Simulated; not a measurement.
# GaSnB: from a guess to a relaxed structure, part 2 of 3

The task: take a trial cell of GaSnB to zero force and stress.

DFT PBE, scalar-relativistic, plane waves, PAW.

## (3) Relaxation on the finer mesh

The input, input.yaml:

```yaml
crystal:
  lattice:
    - [3.97526537, 0.0, 0.0]
    - [-1.98763268, 3.44268079, 0.0]
    - [0.0, 0.0, 4.04668539]
  atoms:
    - { symbol: Ga, position: [0.66666667, 0.33333333, 0.0] }
    - { symbol: Sn, position: [0.33333333, 0.66666667, 0.5] }
    - { symbol: B, position: [0.0, 0.0, 0.5] }
basis:
  ecutwfc: 420
kpoints:
  mp_grid: { grid: [12, 12, 12] }
hamiltonian:
  xc: pbe
scf:
  occupations: { method: gaussian, width: 0.1 }
output:
  forces: true
  stress: true
  eigenvalues: true
  write_density: true
  write_potential: true
  elf: true
  volumetric_format: npy
relax:
  adjacent_minimum: "off"
  f_tol: 0.01
  max_steps: 80
  cell: { stress_tol: 0.05 }
```

Launch:

```bash
$ dft run input.yaml --threads 1 --pin off --max-ram 2560MiB --backend cpu --events-out ev --progress --plain --runs-dir out
```

What it wrote:

```text
Warning: RAYON_NUM_THREADS=1 ignored (pool sized by the plan → 1); use --threads N
Engine: dft, aarch64-unknown-linux-gnu
Pseudopotentials: kind: paw
Pseudopotential: Ga, paw, valence charge 13, recommended cutoff 420 eV (normal), Ga.paw
Pseudopotential: Sn, paw, valence charge 14, recommended cutoff 420 eV (normal), Sn.paw
Pseudopotential: B, paw, valence charge 3, recommended cutoff 420 eV (normal), B.paw
Functional definition: PBE
  parameter kappa = 0.804
  parameter beta = 0.06672455060314922
  exchange = pbe_x(kappa = kappa, mu = beta*pi^2/3)
  correlation = pbe_c(beta = beta)
Crystal: 3 atoms, lattice volume = 55.381 Å³
Basis set: ecut = 420 eV, 1105 PW (Γ), exchange–correlation on 54×54×60 points (8 copies of the dense FFT grid, shifted against one another)
Bands: 19, of which v1, the nominal top of the filled ones, is band 15 counted from 1 (14 counted from 0)
Symmetry: 12 space group operations
Space group: P-6m2 (ITA 187), of the structure as read, at distance tolerance 3.8e-5 Å
k-points: 133 of 1728 (time reversal used)
Non-local potential: Ga, projectors of the file, l = 0: 2, l = 1: 2, l = 2: 3, l = 3: 1
Non-local potential: Sn, projectors of the file, l = 0: 2, l = 1: 2, l = 2: 2, l = 3: 2
Non-local potential: B, projectors of the file, l = 0: 2, l = 1: 2, l = 2: 1
PAW form: soft (Blöchl's): semilocal exchange-correlation on the pseudo side does not see the compensation charge
PAW one-centre angular grid: Ga, 590 points (default); XC on 64 Gauss nodes
PAW one-centre angular grid: Sn, 590 points (default); XC on 64 Gauss nodes
PAW one-centre angular grid: B, 110 points (default); XC on 64 Gauss nodes
Initial density: superposition of atomic densities (neutral atoms: chi_scale 0, normalization atom), corrected by the library's trained network
Initial wavefunctions: pseudopotential atomic-orbital guess
Functional: x = pbe(κ = 0.804, μ = 0.2195149727645171), c = pbe(β = 0.06672455060314922)
SCF iter   1: F=—  HF=-9960.813946 eV  |F-HF|=—  |Δ(HF+E_count)|=         —  Δρ=2.90e-3  dr2=1.01e-2  ethr=1.77e-3  ⟨swp⟩=5.9  Hψ=12384  notcnv=0
preconditioner: auto → Kerker (q_TF=auto, 2.463 Å⁻¹)  [metal: Δε(μ)=0.018 eV  Ē_g=16.663 eV  σ=0.100 eV  W_gap=0.10  n_scr=20 (ndim 8)  ℏωp=27.3 eV  f_vac=0.000  D(μ)=1.17/eV (n_scr^D=8)]
SCF iter   2: F=—  HF=-9960.811657 eV  |F-HF|=—  |Δ(HF+E_count)|=   2.29e-3  Δρ=1.61e-3  dr2=3.34e-3  ethr=3.37e-5  ⟨swp⟩=1.8  Hψ=4958  notcnv=0
SCF iter   3: F=—  HF=-9960.811127 eV  |F-HF|=—  |Δ(HF+E_count)|=   5.30e-4  Δρ=9.24e-4  dr2=7.32e-4  ethr=1.11e-5  ⟨swp⟩=2.1  Hψ=3940  notcnv=0
SCF iter   4: F=—  HF=-9960.810792 eV  |F-HF|=—  |Δ(HF+E_count)|=   3.36e-4  Δρ=3.69e-4  dr2=1.74e-4  ethr=2.44e-6  ⟨swp⟩=2.0  Hψ=3711  notcnv=0
SCF iter   5: F=—  HF=-9960.810741 eV  |F-HF|=—  |Δ(HF+E_count)|=   5.02e-5  Δρ=1.70e-4  dr2=2.60e-5  ethr=5.81e-7  ⟨swp⟩=2.0  Hψ=4445  notcnv=0
SCF iter   6: F=—  HF=-9960.810752 eV  |F-HF|=—  |Δ(HF+E_count)|=   1.02e-5  Δρ=8.89e-5  dr2=3.78e-6  ethr=8.66e-8  ⟨swp⟩=2.0  Hψ=3832  notcnv=0
SCF iter   7: F=—  HF=-9960.810752 eV  |F-HF|=—  |Δ(HF+E_count)|=   4.64e-7  Δρ=2.41e-5  dr2=1.98e-7  ethr=1.26e-8  ⟨swp⟩=2.0  Hψ=4511  notcnv=0
SCF iter   8: F=-9960.810752 eV  HF=-9960.810752 eV  |F-HF|=2.06e-9  |Δ(HF+E_count)|=   9.45e-8  Δρ=5.39e-6  dr2=1.42e-8  ethr=3.33e-10  ⟨swp⟩=9.5  Hψ=18616  notcnv=0
SCF 1 converged in 8 iterations: F = -9960.810752 eV  dr2 = 1.42e-8
relax step   1: F+E_penalty+E_count = -9960.81075198 eV  Δ(F+E_penalty+E_count) = +0.000e0 eV  max|allowed force component| = 2.344e-16 eV/Å  Δτ_max = 0.0000 Å  P = +2.417 GPa  Ω = 55.381 Å³  (8 SCF iters, dr2 threshold 1.00e-7 eV, accepted)
Crystal: 3 atoms, lattice volume = 57.606 Å³
Basis set: ecut = 420 eV, 1131 PW (Γ), exchange–correlation on 54×54×60 points (8 copies of the dense FFT grid, shifted against one another)
Initial density: handed on by an earlier stage of this run
Initial wavefunctions: those handed on with the density
iter 1 solved again at ethr=6.38e-6 eV; its pass at ethr=3.10e-3 eV (dr2=1.91e-3 eV) is discarded
SCF iter   1: F=—  HF=-9960.930064 eV  |F-HF|=—  |Δ(HF+E_count)|=         —  Δρ=1.89e-3  dr2=2.09e-3  ethr=6.38e-6  ⟨swp⟩=2.0  Hψ=17511  notcnv=0
preconditioner: auto → Kerker (q_TF=auto, 2.447 Å⁻¹)  [metal: Δε(μ)=0.014 eV  Ē_g=16.571 eV  σ=0.100 eV  W_gap=0.08  n_scr=20 (ndim 8)  ℏωp=26.8 eV  f_vac=0.000  D(μ)=1.11/eV (n_scr^D=8)]
SCF iter   2: F=—  HF=-9960.929861 eV  |F-HF|=—  |Δ(HF+E_count)|=   2.04e-4  Δρ=1.17e-3  dr2=8.49e-4  ethr=6.38e-6  ⟨swp⟩=1.0  Hψ=2527  notcnv=0
SCF iter   3: F=—  HF=-9960.929772 eV  |F-HF|=—  |Δ(HF+E_count)|=   8.86e-5  Δρ=1.79e-4  dr2=2.58e-5  ethr=2.83e-6  ⟨swp⟩=2.0  Hψ=3122  notcnv=0
SCF iter   4: F=—  HF=-9960.929769 eV  |F-HF|=—  |Δ(HF+E_count)|=   2.73e-6  Δρ=1.32e-4  dr2=8.79e-6  ethr=8.60e-8  ⟨swp⟩=2.0  Hψ=3914  notcnv=0
SCF iter   5: F=—  HF=-9960.929766 eV  |F-HF|=—  |Δ(HF+E_count)|=   3.47e-6  Δρ=3.91e-5  dr2=1.15e-6  ethr=2.93e-8  ⟨swp⟩=2.0  Hψ=3793  notcnv=0
SCF iter   6: F=-9960.929765 eV  HF=-9960.929766 eV  |F-HF|=3.82e-8  |Δ(HF+E_count)|=   1.64e-7  Δρ=8.57e-6  dr2=5.24e-8  ethr=1.00e-9  ⟨swp⟩=10.7  Hψ=20921  notcnv=0
SCF 2 converged in 6 iterations: F = -9960.929765 eV  dr2 = 5.24e-8
relax step   2: F+E_penalty+E_count = -9960.92976549 eV  Δ(F+E_penalty+E_count) = -1.190e-1 eV  max|allowed force component| = 4.132e-16 eV/Å  Δτ_max = 0.0000 Å  P = +0.844 GPa  Ω = 57.606 Å³  energy of the carried Pulay correction = -1.040e-3 eV  (6 SCF iters, dr2 threshold 3.00e-7 eV, accepted)
Crystal: 3 atoms, lattice volume = 58.098 Å³
Basis set: ecut = 420 eV, 1155 PW (Γ), exchange–correlation on 54×54×60 points (8 copies of the dense FFT grid, shifted against one another)
iter 1 solved again at ethr=7.54e-5 eV; its pass at ethr=3.10e-3 eV (dr2=2.26e-2 eV) is discarded
SCF iter   1: F=—  HF=-9961.023145 eV  |F-HF|=—  |Δ(HF+E_count)|=         —  Δρ=4.44e-3  dr2=2.30e-2  ethr=7.54e-5  ⟨swp⟩=1.2  Hψ=17650  notcnv=0
preconditioner: auto → Kerker (q_TF=auto, 2.444 Å⁻¹)  [metal: Δε(μ)=0.095 eV  Ē_g=16.560 eV  σ=0.100 eV  W_gap=0.50  n_scr=20 (ndim 8)  ℏωp=26.7 eV  f_vac=0.000  D(μ)=0.39/eV (n_scr^D=0)]
SCF iter   2: F=—  HF=-9961.018397 eV  |F-HF|=—  |Δ(HF+E_count)|=   4.75e-3  Δρ=2.19e-3  dr2=5.39e-3  ethr=7.54e-5  ⟨swp⟩=1.8  Hψ=2678  notcnv=0
preconditioner: auto → Resta (q_TF=auto, 2.444 Å⁻¹)  ε∞=3.6  [insulator: Δε(μ)=0.107 eV  Ē_g=16.580 eV  σ=0.100 eV  W_gap=0.55  n_scr=20 (ndim 8)  ℏωp=26.7 eV  f_vac=0.000  D(μ)=0.39/eV (n_scr^D=0)  ε∞_Penn≈3.6]
SCF iter   3: F=—  HF=-9961.017119 eV  |F-HF|=—  |Δ(HF+E_count)|=   1.28e-3  Δρ=4.48e-4  dr2=1.44e-4  ethr=1.80e-5  ⟨swp⟩=2.0  Hψ=3012  notcnv=0
SCF iter   4: F=—  HF=-9961.017110 eV  |F-HF|=—  |Δ(HF+E_count)|=   8.81e-6  Δρ=1.83e-4  dr2=1.24e-5  ethr=4.80e-7  ⟨swp⟩=2.0  Hψ=3897  notcnv=0
SCF iter   5: F=—  HF=-9961.017092 eV  |F-HF|=—  |Δ(HF+E_count)|=   1.80e-5  Δρ=4.81e-5  dr2=1.11e-6  ethr=4.12e-8  ⟨swp⟩=3.1  Hψ=4424  notcnv=0
SCF iter   6: F=-9961.017092 eV  HF=-9961.017092 eV  |F-HF|=5.76e-8  |Δ(HF+E_count)|=   7.93e-8  Δρ=1.71e-5  dr2=1.13e-7  ethr=1.00e-9  ⟨swp⟩=12.2  Hψ=23597  notcnv=0
SCF 3 converged in 6 iterations: F = -9961.017092 eV  dr2 = 1.13e-7
  Residual-converged pass: ⟨swp⟩=1.0  Hψ=3065  notcnv=0  max |occ|·‖R‖ = 7.1e-9 eV (tolerance 1.0e-8 eV)  dr2=1.13e-7  dr2_onsite=5.68e-9  max |Δocc| = 5.5e-11
relax step   3: F+E_penalty+E_count = -9961.01709192 eV  Δ(F+E_penalty+E_count) = -8.733e-2 eV  max|allowed force component| = 4.903e-16 eV/Å  Δτ_max = 0.0000 Å  P = +2.107 GPa  Ω = 58.098 Å³  energy of the carried Pulay correction = -1.160e-3 eV  (6 SCF iters, dr2 threshold 3.00e-7 eV, accepted)
[... 12 lines left out ...]
relax step   4: F+E_penalty+E_count = -9961.05716041 eV  Δ(F+E_penalty+E_count) = -4.007e-2 eV  max|allowed force component| = 7.340e-16 eV/Å  Δτ_max = 0.0000 Å  P = +0.278 GPa  Ω = 60.686 Å³  energy of the carried Pulay correction = -2.319e-3 eV  (6 SCF iters, dr2 threshold 3.00e-7 eV, accepted)
[... 11 lines left out ...]
relax step   5: F+E_penalty+E_count = -9961.05894304 eV  Δ(F+E_penalty+E_count) = -1.783e-3 eV  max|allowed force component| = 5.212e-16 eV/Å  Δτ_max = 0.0000 Å  P = +0.081 GPa  Ω = 61.224 Å³  energy of the carried Pulay correction = -2.542e-3 eV  (5 SCF iters, dr2 threshold 3.00e-7 eV, accepted)
[... 9 lines left out ...]
relax step   6: F+E_penalty+E_count = -9961.05892908 eV  Δ(F+E_penalty+E_count) = +1.396e-5 eV  max|allowed force component| = 2.159e-16 eV/Å  Δτ_max = 0.0000 Å  P = -0.008 GPa  Ω = 61.296 Å³  energy of the carried Pulay correction = -2.576e-3 eV  (5 SCF iters, dr2 threshold 2.98e-8 eV, accepted)
[... 13 lines left out ...]
relax step   7: F+E_penalty+E_count = -9961.06996340 eV  Δ(F+E_penalty+E_count) = -1.103e-2 eV  max|allowed force component| = 1.665e-16 eV/Å  Δτ_max = 0.0000 Å  P = +0.217 GPa  Ω = 61.296 Å³  stress off target by 6.24e-1 GPa  SCF on the basis re-selected at this cell (its energy is not comparable with the rows above)  (8 SCF iters)
[... 10 lines left out ...]
relax step   8: F+E_penalty+E_count = -9961.07103750 eV  Δ(F+E_penalty+E_count) = -1.074e-3 eV  max|allowed force component| = 2.671e-16 eV/Å  Δτ_max = 0.0000 Å  P = +0.076 GPa  Ω = 61.721 Å³  energy of the carried Pulay correction = -1.731e-4 eV  (4 SCF iters, dr2 threshold 3.00e-7 eV, accepted)
[... 9 lines left out ...]
relax step   9: F+E_penalty+E_count = -9961.07109436 eV  Δ(F+E_penalty+E_count) = -5.686e-5 eV  max|allowed force component| = 2.251e-16 eV/Å  Δτ_max = 0.0000 Å  P = +0.009 GPa  Ω = 61.920 Å³  energy of the carried Pulay correction = -2.570e-4 eV  (4 SCF iters, dr2 threshold 9.35e-8 eV, accepted)
iter 1 solved again at ethr=3.82e-7 eV; its pass at ethr=3.10e-3 eV (dr2=1.15e-4 eV) is discarded
SCF iter   1: F=—  HF=-9961.071089 eV  |F-HF|=—  |Δ(HF+E_count)|=         —  Δρ=1.89e-4  dr2=5.22e-7  ethr=3.82e-7  ⟨swp⟩=2.1  Hψ=18202  notcnv=0
preconditioner: auto → Kerker (q_TF=auto, 2.418 Å⁻¹)  [metal: Δε(μ)=0.045 eV  Ē_g=16.424 eV  σ=0.100 eV  W_gap=0.24  n_scr=20 (ndim 8)  ℏωp=25.8 eV  f_vac=0.000  D(μ)=0.54/eV (n_scr^D=0)]
SCF iter   2: F=—  HF=-9961.071289 eV  |F-HF|=—  |Δ(HF+E_count)|=   2.00e-4  Δρ=9.64e-5  dr2=1.57e-7  ethr=1.74e-9  ⟨swp⟩=2.2  Hψ=4444  notcnv=0
SCF iter   3: F=—  HF=-9961.071344 eV  |F-HF|=—  |Δ(HF+E_count)|=   5.51e-5  Δρ=3.03e-5  dr2=1.83e-8  ethr=5.22e-10  ⟨swp⟩=2.0  Hψ=3548  notcnv=0
SCF iter   4: F=—  HF=-9961.071350 eV  |F-HF|=—  |Δ(HF+E_count)|=   6.01e-6  Δρ=1.62e-6  dr2=2.27e-9  ethr=6.10e-11  ⟨swp⟩=2.0  Hψ=3785  notcnv=0
SCF iter   5: F=—  HF=-9961.071350 eV  |F-HF|=—  |Δ(HF+E_count)|=   6.05e-9  Δρ=6.45e-7  dr2=6.03e-10  ethr=7.56e-12  ⟨swp⟩=2.4  Hψ=3359  notcnv=0
SCF iter   6: F=—  HF=-9961.071350 eV  |F-HF|=—  |Δ(HF+E_count)|=  3.38e-10  Δρ=1.82e-7  dr2=5.14e-11  ethr=2.01e-12  ⟨swp⟩=2.0  Hψ=3170  notcnv=0
SCF iter   7: F=-9961.071350 eV  HF=-9961.071350 eV  |F-HF|=5.46e-12  |Δ(HF+E_count)|=  1.82e-12  Δρ=4.12e-8  dr2=1.76e-12  ethr=1.00e-12  ⟨swp⟩=6.1  Hψ=11220  notcnv=0
SCF 10 converged in 7 iterations: F = -9961.071350 eV  dr2 = 1.76e-12
relax step  10: F+E_penalty+E_count = -9961.07135023 eV  Δ(F+E_penalty+E_count) = -2.559e-4 eV  max|allowed force component| = 1.604e-16 eV/Å  Δτ_max = 0.0000 Å  P = +0.006 GPa  Ω = 61.920 Å³  stress off target by 1.72e-2 GPa  SCF on the basis re-selected at this cell (its energy is not comparable with the rows above)  (7 SCF iters)
basis re-selected at this cell: Δ(F+E_penalty+E_count) = -2.559e-4 eV, ΔP = -0.003 GPa vs the last step (what re-selecting the basis moved, of the pressure what is left beyond the Pulay correction that the steps carried, after the strain that the cell walked since its last selection, with what the two solves' SCF thresholds leave and, on support functions, any second-order correction that the steps lacked; it is no measure of the basis error at this ecutwfc). This SCF's stress stands 1.72e-2 GPa from its target on what of the cell is left free (relax.cell.stress_tol is 5.00e-2 GPa) and its largest allowed force component is 1.60e-16 eV/Å (relax.f_tol is 1.00e-2 eV/Å): within both
SCF converged after 7 iterations
Free energy (F): -9961.071350 eV
Harris-Foulkes:  -9961.071350 eV  (|F-HF|=5.46e-12)
Internal energy: -9961.068671 eV  (E = F + TS)
E sigma→0 (E₀):  -9961.070010 eV
Entropy (-TS):   -0.002680 eV (-0.893 meV/atom)
Fermi energy:    8.245745 eV
--- Per-component energies (eV) ---
  E_band       = -158.443366
  E_kinetic    = 344.026463
  E_local      = -2960.877429  (includes V_loc(G=0)·N_el)
  E_nonlocal   = 401.293532
  E_hartree    = 1504.684819
  E_xc         = -481.211061
  E_vxc        = -188.590906  (∫ρ·V_xc dr)
  E_paw        = -6200.613838  (= ΣΔE_a)
  E_vpaw       = -763.664534  (= ΣTr[D̂ρ^β])
  E_aug_tail   = -0.000135  (compensation charges beyond the density's cutoff)
  E_ewald      = -2568.371021
  E_smearing   = -0.002680  (= −TS)
  E_closure    = 0.000000  (closes the sum)
  Σ components = -9961.071350   (vs F -9961.071350, Δ=0.00e0)
--- Forces (eV/Å), atoms counted from 1 ---
  atom   1  Ga     0.00000000     0.00000000    -0.00000000
  atom   2  Sn    -0.00000000    -0.00000000    -0.00000000
  atom   3  B      0.00000000    -0.00000000     0.00000000
  max |Σ_I F_I| component: 1.85e-16 eV/Å
--- Stress (GPa, compression-positive) ---
        0.000585       0.000000      -0.000000
        0.000000       0.000585      -0.000000
       -0.000000      -0.000000       0.017226
  P = ⅓ Tr σ = 0.0061 GPa (0.061 kbar)
--- Band table (eV; the first three rows and the last of 133) ---
  k-point 0: bands = ["-13.0107", "-12.8932", "-12.8932", "-12.8807", "-12.8807", "-6.6416", "-6.6169", "-6.6169", "-6.6148", "-6.6148", "-2.8931", "3.9100", "4.7761", "7.9768", "7.9768", "10.6080", "11.1836", "11.1836", "13.5924"]
  k-point 1: bands = ["-13.0104", "-12.8933", "-12.8933", "-12.8807", "-12.8807", "-6.6411", "-6.6171", "-6.6171", "-6.6147", "-6.6147", "-2.8626", "3.3306", "5.4201", "7.9827", "7.9827", "10.6238", "11.2312", "11.2312", "13.5122"]
  k-point 2: bands = ["-13.0096", "-12.8934", "-12.8934", "-12.8807", "-12.8807", "-6.6397", "-6.6174", "-6.6174", "-6.6144", "-6.6144", "-2.7743", "2.5425", "6.3993", "7.9985", "7.9985", "10.6636", "11.3734", "11.3734", "13.3144"]
  k-point 132: bands = ["-12.9691", "-12.9126", "-12.9097", "-12.8575", "-12.8307", "-6.6375", "-6.6342", "-6.6184", "-6.6044", "-6.6019", "1.0716", "1.6074", "3.6311", "3.7380", "5.9626", "6.4226", "12.6141", "13.0782", "13.6490"]
--- Relaxed structure (8 steps of the walk, 8 accepted, 2 SCFs on fresh bases) ---
  F+E_penalty+E_count = -9961.07135023 eV   max|allowed force component| = 1.604e-16 eV/Å   (the final SCF, on the basis selected at the relaxed cell)
  cell:  # Å, volume = 61.9198 Å³
    - [3.880823788692266, -2.8181698514405925e-9, 7.979675639674229e-27]
    - [-1.9404118919055262, 3.3608919900275596, -9.516398617823616e-18]
    - [6.815502759869604e-35, -1.1186012745527397e-17, 4.747351588173101]
  atoms:
    - { symbol: Ga, position: [0.6666666666666666, 0.3333333333333334, 2.2148194360453212e-33] }
    - { symbol: Sn, position: [0.3333333333333333, 0.6666666666666667, 0.5000000000000001] }
    - { symbol: B, position: [1.925929944387236e-34, 7.125940794232773e-33, 0.5000000000000001] }
```

It took 3.5 min on 1 thread of Arm Neoverse V1, shared host; peak memory 0.48 GiB.

Step by step:

| step | E - E(step 1) (eV/cell) | largest force component (eV/Å) | pressure (GPa) | volume (Å³) |
| --- | --- | --- | --- | --- |
| 1 | 0.0000 | 0.0000 | 2.42 | 55.38 |
| 2 | -0.1190 | 0.0000 | 0.84 | 57.61 |
| 3 | -0.2063 | 0.0000 | 2.11 | 58.10 |
| 4 | -0.2464 | 0.0000 | 0.28 | 60.69 |
| 5 | -0.2482 | 0.0000 | 0.08 | 61.22 |
| 6 | -0.2482 | 0.0000 | -0.01 | 61.30 |
| 7 | -0.2592 | 0.0000 | 0.22 | 61.30 |
| 8 | -0.2603 | 0.0000 | 0.08 | 61.72 |
| 9 | -0.2603 | 0.0000 | 0.01 | 61.92 |
| 10 | -0.2606 | 0.0000 | 0.01 | 61.92 |

Step 1 is the start. Steps 7, 10 each repeat the geometry before them on a plane-wave basis chosen anew, so the energy can jump there without any move.

|  | before | after | change |
| --- | --- | --- | --- |
| a (Å) | 3.975 | 3.881 | -2.4 % |
| b (Å) | 3.975 | 3.881 | -2.4 % |
| c (Å) | 4.047 | 4.747 | +17.3 % |
| volume (Å³/atom) | 18.46 | 20.64 | +11.8 % |
| shortest distance (Å) | 2.295 | 2.241 | -2.4 % |
| space group (0.01 Å) | P-6m2 | P-6m2 | same |

The run keeps the 12 symmetry operations of the start, so it could not have lowered the symmetry.

Density in a lattice plane of the grid's cell (edges 3.88 and 3.88 Å, at 0.500 of the third edge), which holds Sn and B.

Values in e/Å³, 12 rows by 12 columns:
```
 0.59  0.73  0.60  0.52  0.68  1.00  0.99  0.64  0.51  0.59  0.74  0.63
 0.65  0.60  0.63  1.11  2.89  4.03  2.62  1.05  0.60  0.59  0.64  0.63
 0.43  0.52  1.11  3.99  9.87  9.87  3.99  1.11  0.52  0.43  0.41  0.41
 0.33  0.68  2.89  9.87 15.42  9.86  2.62  0.69  0.33  0.25  0.23  0.25
 0.31  1.00  4.03  9.87  9.86  4.35  0.99  0.33  0.18  0.13  0.13  0.18
 0.32  0.99  2.62  3.99  2.62  0.99  0.32  0.15  0.09  0.07  0.09  0.15
 0.31  0.64  1.05  1.11  0.69  0.33  0.15  0.08  0.05  0.05  0.08  0.15
 0.33  0.51  0.60  0.52  0.33  0.18  0.09  0.05  0.03  0.05  0.09  0.18
 0.43  0.59  0.59  0.43  0.25  0.13  0.07  0.05  0.05  0.07  0.13  0.25
 0.65  0.74  0.64  0.41  0.23  0.13  0.09  0.08  0.09  0.13  0.23  0.42
 0.59  0.63  0.63  0.41  0.25  0.18  0.15  0.15  0.18  0.25  0.42  0.61
 0.24  0.59  0.65  0.43  0.33  0.31  0.32  0.31  0.33  0.43  0.65  0.59
```
Columns run along the first of these edges and rows up along the second, over one cell in 12 and 12 even steps from the bottom left corner. Atoms in the plane (fractional): Sn at (0.33, 0.67), B at (0.00, 0.00).

ELF in the same plane.

Ten even steps from ' ' (0.00) to '@' (0.86):
```
  ::**%%@@@@%%++==------------==**%%@@@@%%++..  
--##@@@@@@##++==--------------==**%%@@@@%%++::::
%%@@@@@@##++----::......::::--==**%%@@@@%%**++**
@@@@%%**==--::..        ..::--==**%%@@@@%%####%%
@@%%**==--::              ::--==**%%@@%%%%%%%%%%
##++==--::..            ..::--==**##############
++==--::..              ::----==++****++++++****
------::..            ..------========--========
------::..        ..::------------::::::::------
------::....  ....::--------::::..........::::--
--------::::::::----------::....        ..::::--
------------------------::....          ..::----
++++++++++++++++++====--....            ..::--==
####%%%%%%%%%%##**++--::..            ..::--++**
@@@@@@@@@@@@@@%%**++--::..          ..::--++**%%
@@@@@@@@@@@@%%##**==--::....    ....::--++**##%%
%%######%%%%%%##**==--::........::::==++**##%%%%
--::--==**##%%##**++==--::::::----==**######**++
    ..--**%%%%%%**++==--------==++**##%%%%##==..
    ::++%%@@@@##**==----------==**##@@@@%%++::  
```
Columns run along the first of these edges and rows up along the second, over one cell in 24 and 20 even steps from the bottom left corner. Atoms in the plane (fractional): Sn at (0.33, 0.67), B at (0.00, 0.00).

Both are smooth fields of the valence electrons: close to the nuclei they are not physical.

Outside the cores ELF peaks at 0.86 on the B–Sn line, 0.8 Å from B.

(Part 2 of 3 ends here.)
